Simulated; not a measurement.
# TbAs: how well frozen cores do

Aim: solve TbAs at one geometry with full-potential LAPW and PAW on the default files, and see where they agree. These runs are one point of a series: no spin polarisation.

Method: DFT PBE, with the methods named in each step.

## 1. The system as given

It takes space group Fm-3m (No. 225, cubic). Conventional cell: a = 5.827 Å, b = 5.827 Å, c = 5.827 Å, α = 90.00°, β = 90.00°, γ = 90.00°. Tb (site symmetry m-3m) is surrounded by 6 As at 2.91 Å. As (site symmetry m-3m) has 6 Tb at 2.91 Å as nearest neighbours.

Structure file:

```
Tb As
1.0
     0.00000    2.91350    2.91350
     2.91350    0.00000    2.91350
     2.91350    2.91350    0.00000
Tb As
1 1
Direct
  0.00000 0.00000 0.00000
  0.50000 0.50000 0.50000
```

The cell comes from a crystallographic database entry that wasn't checked; take it as a given geometry, which may be far from equilibrium.

Atoms are numbered in the order of the input: Tb1, As2.

## 2. Full-potential LAPW

input.yaml reads:

```yaml
crystal:
  lattice:
    - [0.0, 2.9135, 2.9135]
    - [2.9135, 0.0, 2.9135]
    - [2.9135, 2.9135, 0.0]
  atoms:
    - { symbol: Tb, position: [0.0, 0.0, 0.0] }
    - { symbol: As, position: [0.5, 0.5, 0.5] }
kpoints:
  mp_grid: { grid: [11, 11, 11] }
scf:
  occupations: { method: fermi_dirac, width: 0.03 }
hamiltonian:
  xc: pbe
  pseudopotentials: { kind: all_electron, lapw: { basis_error: 0.0005 } }
output:
  forces: true
  stress: true
  eigenvalues: true
  dos: { projected: true, de: 0.2, e_range: [-14, 8] }
```

Standard output:

```text
Tb: projections on atomic orbitals take those of the free atom 1s2 2s2 2p6 3s2 3p6 3d10 4s2 4p6 4d10 4f9 5s2 5p6 5d0 6s2, of charge +0.00 (hamiltonian.pseudopotentials.projection_atoms)
As: projections on atomic orbitals take those of the free atom 1s2 2s2 2p6 3s2 3p6 3d10 4s2 4p3, of charge +0.00 (hamiltonian.pseudopotentials.projection_atoms)
LAPW: plane waves up to 8.043 Å⁻¹, error target 5.0e-4 eV per atom; small_component_spin mean_spin; As in spheres of 1.374 Å, 23 of its electrons in bands, Dirac shells []; Tb in spheres of 1.539 Å, 35 of its electrons in bands, Dirac shells []
Engine: dft
Pseudopotentials: kind: all_electron
Pseudopotential: Tb, LAPW, valence charge 35, Koelling and Harmon's equation, gaussian nucleus
Pseudopotential: As, LAPW, valence charge 23, Koelling and Harmon's equation, gaussian nucleus
Functional definition: PBE
  parameter kappa = 0.804
  parameter beta = 0.06672455060314922
  exchange = pbe_x(kappa = kappa, mu = beta*pi^2/3)
  correlation = pbe_c(beta = beta)
Crystal: 2 atoms, lattice volume = 49.462 Å³
Basis set: ecut = 246.45084457359977 eV, 411 PW (Γ), exchange–correlation at level 2
Bands: 35, of which v1, the nominal top of the filled ones, is band 29 counted from 1 (28 counted from 0)
Symmetry: 48 space group operations
Space group: Fm-3m (ITA 225), of the structure as read, at distance tolerance 3.7e-5 Å
k-points: 56 of 1331
Non-local potential: Tb, projectors of the file, none
Non-local potential: As, projectors of the file, none
Initial density: superposition of atomic densities (chi_scale 0.1, normalization cell)
Initial wavefunctions: plane waves of lowest kinetic energy (no species holds an atomic orbital)
Functional: x = pbe(κ = 0.804, μ = 0.2195149727645171), c = pbe(β = 0.06672455060314922)
iter 1 solved again at ethr=1.34e-2 eV; its pass at ethr=1.00e-1 eV (dr2=7.77e0 eV) is discarded
SCF iter   1: F=—  HF=-380121.317493 eV  |F-HF|=—  |Δ(HF+E_count)|=         —  Δρ=8.79e-2  dr2=7.76e0  ethr=1.34e-2  ⟨swp⟩=2.0  Hψ=11760  notcnv=0
preconditioner: auto → Kerker (q_TF=auto, 2.802 Å⁻¹)  [metal: Δε(μ)=0.019 eV  Ē_g=9.271 eV  σ=0.030 eV  W_gap=0.16  n_scr=14 (ndim 8)  ℏωp=24.8 eV  f_vac=0.000  D(μ)=41.03/eV (n_scr^D=1470)]
SCF iter   2: F=—  HF=-380287.573463 eV  |F-HF|=—  |Δ(HF+E_count)|=    1.66e2  Δρ=2.98e-1  dr2=8.69e1  ethr=1.34e-2  ⟨swp⟩=4.5  Hψ=6111  notcnv=0  defer=13  recentre
SCF iter   3: F=—  HF=-380124.580591 eV  |F-HF|=—  |Δ(HF+E_count)|=    1.63e2  Δρ=8.49e-2  dr2=7.41e0  ethr=1.34e-2  ⟨swp⟩=3.0  Hψ=6262  notcnv=0
SCF iter   4: F=—  HF=-380121.919733 eV  |F-HF|=—  |Δ(HF+E_count)|=    2.66e0  Δρ=6.02e-2  dr2=3.83e0  ethr=1.28e-2  ⟨swp⟩=2.0  Hψ=5432  notcnv=0
SCF iter   5: F=—  HF=-380122.423328 eV  |F-HF|=—  |Δ(HF+E_count)|=   5.04e-1  Δρ=6.44e-2  dr2=4.36e0  ethr=6.60e-3  ⟨swp⟩=2.0  Hψ=5244  notcnv=0
SCF iter   6: F=—  HF=-380123.925839 eV  |F-HF|=—  |Δ(HF+E_count)|=    1.50e0  Δρ=7.59e-2  dr2=5.91e0  ethr=6.60e-3  ⟨swp⟩=2.0  Hψ=5422  notcnv=0
SCF iter   7: F=—  HF=-380121.760136 eV  |F-HF|=—  |Δ(HF+E_count)|=    2.17e0  Δρ=5.44e-2  dr2=3.12e0  ethr=6.60e-3  ⟨swp⟩=2.0  Hψ=5432  notcnv=0
SCF iter   8: F=—  HF=-380122.003815 eV  |F-HF|=—  |Δ(HF+E_count)|=   2.44e-1  Δρ=5.48e-2  dr2=3.11e0  ethr=5.38e-3  ⟨swp⟩=2.0  Hψ=5464  notcnv=0
SCF iter   9: F=—  HF=-380121.500802 eV  |F-HF|=—  |Δ(HF+E_count)|=   5.03e-1  Δρ=4.71e-2  dr2=2.28e0  ethr=5.35e-3  ⟨swp⟩=2.0  Hψ=5427  notcnv=0
iter 10 solved again at ethr=3.72e-4 eV; its pass at ethr=3.93e-3 eV (dr2=2.16e-1 eV) is discarded
SCF iter  10: F=—  HF=-380119.694507 eV  |F-HF|=—  |Δ(HF+E_count)|=    1.81e0  Δρ=1.47e-2  dr2=2.15e-1  ethr=3.72e-4  ⟨swp⟩=2.0  Hψ=9919  notcnv=0
SCF iter  11: F=—  HF=-380119.550133 eV  |F-HF|=—  |Δ(HF+E_count)|=         —  Δρ=5.49e-3  dr2=1.71e-2  ethr=3.72e-4  ⟨swp⟩=2.0  Hψ=6281  notcnv=0
the basis was enlarged: its passes take 1.5 MiB over the memory plan, 1 of 1 planned eigensolver slots
SCF iter  12: F=—  HF=-380119.544625 eV  |F-HF|=—  |Δ(HF+E_count)|=   5.51e-3  Δρ=2.20e-3  dr2=2.53e-3  ethr=2.94e-5  ⟨swp⟩=2.0  Hψ=6265  notcnv=0
SCF iter  13: F=—  HF=-380119.550757 eV  |F-HF|=—  |Δ(HF+E_count)|=   6.13e-3  Δρ=4.87e-3  dr2=2.70e-2  ethr=4.36e-6  ⟨swp⟩=3.0  Hψ=6391  notcnv=0  recentre
SCF iter  14: F=—  HF=-380119.546617 eV  |F-HF|=—  |Δ(HF+E_count)|=   4.14e-3  Δρ=8.35e-4  dr2=5.08e-4  ethr=4.36e-6  ⟨swp⟩=2.7  Hψ=6250  notcnv=0
SCF iter  15: F=—  HF=-380119.546371 eV  |F-HF|=—  |Δ(HF+E_count)|=   2.46e-4  Δρ=5.44e-4  dr2=2.37e-4  ethr=8.76e-7  ⟨swp⟩=2.0  Hψ=6155  notcnv=0
SCF iter  16: F=—  HF=-380119.546499 eV  |F-HF|=—  |Δ(HF+E_count)|=   1.28e-4  Δρ=5.56e-4  dr2=3.08e-4  ethr=4.09e-7  ⟨swp⟩=2.0  Hψ=6158  notcnv=0  recentre
SCF iter  17: F=—  HF=-380119.546446 eV  |F-HF|=—  |Δ(HF+E_count)|=   5.32e-5  Δρ=3.33e-4  dr2=1.16e-4  ethr=4.09e-7  ⟨swp⟩=2.0  Hψ=6159  notcnv=0
SCF iter  18: F=—  HF=-380119.546432 eV  |F-HF|=—  |Δ(HF+E_count)|=   1.40e-5  Δρ=9.52e-5  dr2=9.53e-6  ethr=1.99e-7  ⟨swp⟩=2.0  Hψ=6158  notcnv=0
SCF iter  19: F=—  HF=-380119.546429 eV  |F-HF|=—  |Δ(HF+E_count)|=   2.54e-6  Δρ=2.78e-5  dr2=7.56e-7  ethr=1.64e-8  ⟨swp⟩=2.0  Hψ=6158  notcnv=0
SCF iter  20: F=—  HF=-380119.546430 eV  |F-HF|=—  |Δ(HF+E_count)|=   2.81e-7  Δρ=2.11e-5  dr2=4.29e-7  ethr=1.30e-9  ⟨swp⟩=2.0  Hψ=6158  notcnv=0
SCF iter  21: F=—  HF=-380119.546430 eV  |F-HF|=—  |Δ(HF+E_count)|=   8.15e-8  Δρ=5.36e-6  dr2=2.33e-8  ethr=7.40e-10  ⟨swp⟩=2.0  Hψ=6158  notcnv=0
SCF iter  22: F=-380119.546430 eV  HF=-380119.546430 eV  |F-HF|=1.30e-8  |Δ(HF+E_count)|=   5.87e-8  Δρ=2.77e-6  dr2=7.09e-9  ethr=4.02e-11  ⟨swp⟩=3.0  Hψ=6321  notcnv=0
SCF 1 converged in 22 iterations: F = -380119.546430 eV  dr2 = 7.09e-9
SCF converged after 22 iterations
Free energy (F): -380119.546430 eV
Harris-Foulkes:  -380119.546430 eV  (|F-HF|=1.30e-8)
Internal energy: -380119.429308 eV  (E = F + TS)
E sigma→0 (E₀):  -380119.487869 eV
Entropy (-TS):   -0.117122 eV (-58.561 meV/atom)
Fermi energy:    13.274535 eV
--- Per-component energies (eV) ---
  E_band       = -4050.654802
  E_kinetic    = 410148.945309
  E_xc         = -9273.885627
  E_electrostatic = -780994.488990  (all electrons and nuclei)
  E_smearing   = -0.117122  (= −TS)
  E_closure    = 0.000000  (closes the sum)
  E_atoms      = -380109.553506  (free atoms, spherical and without spin; not in F)
  Σ components = -380119.546430   (vs F -380119.546430, Δ=0.00e0)
  Basis errors (estimates in eV, not in F): energy 1.9e-4 per atom: plane waves 1.6e-4 (8.8e-5 summed), levels above the bands 4.1e-51, relativity 5.3e-8, radial functions 3.1e-5, core shells 2.0e-7; eigenvalues (radial functions only) 6.1e-7; not estimated: angular momenta, meshes, grids; target (lapw.basis_error) 5.0e-4; muffin-tin radii As 1.374 Å, Tb 1.539 Å
--- Forces (eV/Å), atoms counted from 1 ---
  atom   1  Tb     0.00000000     0.00000000     0.00000000
  atom   2  As    -0.00000000    -0.00000000    -0.00000000
  max |Σ_I F_I| component: 2.30e-31 eV/Å
--- Stress (GPa, compression-positive) ---
        0.851450      -0.000000      -0.000000
       -0.000000       0.851450       0.000000
       -0.000000       0.000000       0.851450
  P = ⅓ Tr σ = 0.8514 GPa (8.514 kbar)
--- Band table (eV; the first three rows and the last of 56) ---
  k-point 0: bands = ["-264.4394", "-264.4394", "-264.4394", "-170.5425", "-131.0237", "-131.0237", "-131.0237", "-131.0188", "-131.0188", "-113.9142", "-113.9142", "-113.9142", "-29.9267", "-20.9684", "-20.9684", "-20.9550", "-20.9550", "-20.9550", "-6.9462", "-6.9462", "-6.9462", "2.6874", "12.7170", "12.7170", "12.7170", "13.1983", "13.1983", "13.1983", "13.2619", "14.8572", "14.8572", "14.8572", "15.6645", "15.6645", "15.6645"]
  k-point 1: bands = ["-264.4394", "-264.4394", "-264.4394", "-170.5425", "-131.0237", "-131.0237", "-131.0237", "-131.0188", "-131.0188", "-113.9142", "-113.9142", "-113.9142", "-29.9258", "-20.9684", "-20.9684", "-20.9550", "-20.9549", "-20.9549", "-6.9719", "-6.9476", "-6.9476", "2.7873", "12.5366", "12.6746", "12.6746", "13.1883", "13.1883", "13.1986", "13.2625", "14.1821", "14.4049", "14.4049", "15.8760", "15.8760", "15.9540"]
  k-point 2: bands = ["-264.4394", "-264.4394", "-264.4394", "-170.5425", "-131.0237", "-131.0237", "-131.0237", "-131.0188", "-131.0188", "-113.9142", "-113.9142", "-113.9142", "-29.9232", "-20.9686", "-20.9686", "-20.9549", "-20.9548", "-20.9548", "-7.0396", "-6.9514", "-6.9514", "3.0665", "11.8569", "12.5247", "12.5247", "13.1645", "13.1645", "13.1994", "13.2622", "13.5922", "13.8225", "13.8225", "16.1706", "16.3077", "16.3077"]
  k-point 55: bands = ["-264.4394", "-264.4394", "-264.4394", "-170.5425", "-131.0237", "-131.0237", "-131.0237", "-131.0188", "-131.0188", "-113.9142", "-113.9142", "-113.9142", "-29.9117", "-20.9685", "-20.9670", "-20.9547", "-20.9544", "-20.9537", "-7.1175", "-7.1111", "-7.0394", "3.8601", "11.1788", "11.5453", "11.7937", "13.1220", "13.1262", "13.2466", "13.2500", "13.2810", "13.3179", "13.3702", "16.7277", "17.5068", "18.4260"]
```

Wall time 38 s (1 thread, shared host).

Result: pressure 0.85 GPa; no gap.

(Continued in part 2 of 2.)
